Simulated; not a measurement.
**BGeH (singlet): inputs that go wrong at distance B2–H3 = 2.568 Å**

4 inputs are run for BGeH (singlet) as typed; the log has to tell whether the result can be used and what must change.

Program: an electronic-structure code, Gaussian basis. Level of theory: the settings change from run to run. These are calculated values, not measurements.

## Step 1: The geometry

The geometry derives from a PBE0/def2-TZVP stationary point (not a proven minimum). One bond is set to the value named and the two fragments are kept rigid. No spin-orbit coupling is included. The filled d shell of Ge may be among the frozen orbitals whatever the setting's name suggests; the logs give the count.

3 atoms, charge 0, spin multiplicity 1.

Atoms are counted from 1 here; the program's logs count them from 0.

Bond lengths: Ge1–B2 1.963 Å.

## Step 2: Attempt 1

Contents of in.yaml:

```yaml
crystal:
  periodic: [false, false, false]
  atoms:
    - {symbol: Ge, position_ang: [0.000000, 0.000000, -2.164540]}
    - {symbol: B, position_ang: [0.000000, 0.000000, -0.201730]}
    - {symbol: H, position_ang: [0.000000, 0.000000, 2.366270]}
basis:
  gaussian: {orbitals: "6-31G*"}
correlation: {method: sc_nevpt2, electrons: valence, active_space: {window: {electrons: 2, orbitals: 2}, places: [1, 2]}}
```

Launch:

```sh
$ dft run in.yaml --threads 1 --pin off --events-out ev --progress --plain --max-ram 2393MiB
```

Output:

```text
Error: invalid value for `correlation.active_space`: name one of window, places and ras
```

Run time: 0.03 s. Hardware: 1 thread of Intel Xeon 6975P-C, shared host.

Diagnosis: The run was refused. The active space is defined twice. Cure: keep one definition.

## Step 3: Attempt 2

Contents of in.yaml:

```yaml
crystal:
  periodic: [false, false, false]
  atoms:
    - {symbol: Ge, position_ang: [0.000000, 0.000000, -2.164540]}
    - {symbol: B, position_ang: [0.000000, 0.000000, -0.201730]}
    - {symbol: H, position_ang: [0.000000, 0.000000, 2.366270]}
basis:
  gaussian: {orbitals: def2-SVPD}
correlation: {active_space: {ras: {orbitals: [4, 0, 47], electrons: 9, max_holes: 2, max_particles: 2}, fixed_orbitals: true}}
```

The command is unchanged.

Output:

```text
Functional definition: HF
  name "HF"
  cite "Fock, Z. Phys. 61, 126 (1930) doi:10.1007/BF01340294"
  parent pbe
  exchange = exact_x
  correlation = 0
647 factors; integrals over basis functions are off by at most 6.9e-4 eV
mean field evaluation 1: about -57142.9068 eV, gradient 1.3e1 eV
mean field evaluation 2: about -57142.9169 eV, gradient 1.3e1 eV
mean field evaluation 4: about -57144.6003 eV, gradient 2.7e0 eV
mean field evaluation 8: about -57144.7058 eV, gradient 4.5e-1 eV
mean field evaluation 16: about -57144.7110 eV, gradient 1.3e-6 eV
mean field evaluation 32: about -57144.7110 eV, gradient 2.7e-3 eV
mean field evaluation 64: about -57139.3570 eV, gradient 4.7e-1 eV
mean field -57144.71100526 eV, -2100.0293953671 hartree, gradient 1.3e-6 eV, S^2 0.000000; 7 other end points of the search recorded, 0 dependent functions left out
reference -57144.71100526 eV, -2100.0293953671 hartree; 19, 19 occupied and 47, 47 virtual orbitals, 647 factors
Error: 9 electrons in 51 orbitals form no window around the highest filled level of the reference
```

Run time: 1 s. Hardware: 1 thread of Intel Xeon 6975P-C, shared host.

Diagnosis: The run stopped with an error. The electron count of the restricted space is wrong. Fix: count the correlated electrons again.

## Step 4: Attempt 3

Contents of in.yaml:

```yaml
crystal:
  periodic: [false, false, false]
  atoms:
    - {symbol: Ge, position_ang: [0.000000, 0.000000, -2.164540]}
    - {symbol: B, position_ang: [0.000000, 0.000000, -0.201730]}
    - {symbol: H, position_ang: [0.000000, 0.000000, 2.366270]}
basis:
  gaussian: {orbitals: cc-pVDZ}
correlation: {active_space: {window: {electrons: 2, orbitals: 2}}}
scf: {omitted_lower_state_checks: [cluster_reference]}
magnetization: {spin_polarized: true, initial_magnetization: 0}
```

The command is unchanged.

Output:

```text
Error: invalid value for `correlation.active_space`: it starts from restricted Hartree–Fock orbitals; set hamiltonian.xc: hf without magnetization.spin_polarized
```

It took 0.03 s on 1 thread of Intel Xeon 6975P-C, shared host.

Diagnosis: The run was refused. An active space is asked on unrestricted orbitals. Cure: drop spin_polarized: true.

## Step 5: Attempt 4

Contents of in.yaml:

```yaml
crystal:
  periodic: [false, false, false]
  atoms:
    - {symbol: Ge, position_ang: [0.000000, 0.000000, -2.164540]}
    - {symbol: B, position_ang: [0.000000, 0.000000, -0.201730]}
    - {symbol: H, position_ang: [0.000000, 0.000000, 2.366270]}
basis:
  gaussian: {orbitals: x2c-TZVPPall, fitting: {mean_field: def2-universal-jkfit}}
correlation: {method: sc_nevpt2, electrons: outside_noble_gas, active_space: {window: {electrons: 2, orbitals: 2}, places: [1, 2]}}
```

Same command.

Output:

```text
Error: invalid value for `correlation.active_space`: name one of window, places and ras
```

Wall time 0.03 s (1 thread of Intel Xeon 6975P-C, shared host).

What is wrong: The run was refused. The active space is defined twice. Cure: keep one definition.

## Step 6: Summary

```tsv
attempt	level	ended	cause	time
1	NEVPT2(2,2)/6-31G*	refused	the active space is defined twice	0.03 s
2	CISD/def2-SVPD	stopped by an error	the electron count of the restricted space is wrong	1 s
3	CASSCF(2,2)/cc-pVDZ	refused	an active space is asked on unrestricted orbitals	0.03 s
4	NEVPT2(2,2)/x2c-TZVPPall	refused	the active space is defined twice	0.03 s
```

3 refused, 1 stopped by an error.
